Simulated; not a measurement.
MoPd: the effect of functional

MoPd:

```
Pd Mo
1.0
     1.38767    0.80117    4.64477
    -1.38767    0.80117    4.64477
     0.00000   -1.60234    4.64477
Pd Mo
1 1
Direct
  0.50000 0.50000 0.50000
  0.00000 0.00000 0.00000
```

The cell comes from a database or a generator and needn't be the stable form of this composition.

Alike in all runs:

```yaml
Program: an electronic-structure code
Task: band structure
Potentials_or_basis: built-in PAW
k_mesh: 6 × 6 × 6
Occupations: fermi-dirac, width 0.05 eV
Spin: no spin polarisation
```

```tsv
functional	cutoff	pressure (GPa)
LDA	420 eV (not typed: the program's choice for these potentials)	?
PBEsol	420 eV (not typed: the program's choice for these potentials)	-10.6
r2SCAN	500 eV (not typed: the program's choice for these potentials)	-6.3
```

**Question.** What does the run with functional LDA give?

**Answer.** Pressure -15.6 GPa.

Caveats: all runs use coarse meshes; the PAW data sets come from PBE, with cores solved anew for the run's functional, which leaves a small shift of forces and pressure.

Wall time of the runs with 2 atoms in the input: PBEsol band structure, 1.5 s; LDA band structure, 1.9 s; r2SCAN band structure, 3.3 s. They ran on 2 threads of Arm Neoverse V2. Each time covers all that its run computed. The hosts were shared with other jobs. The program was a development build.
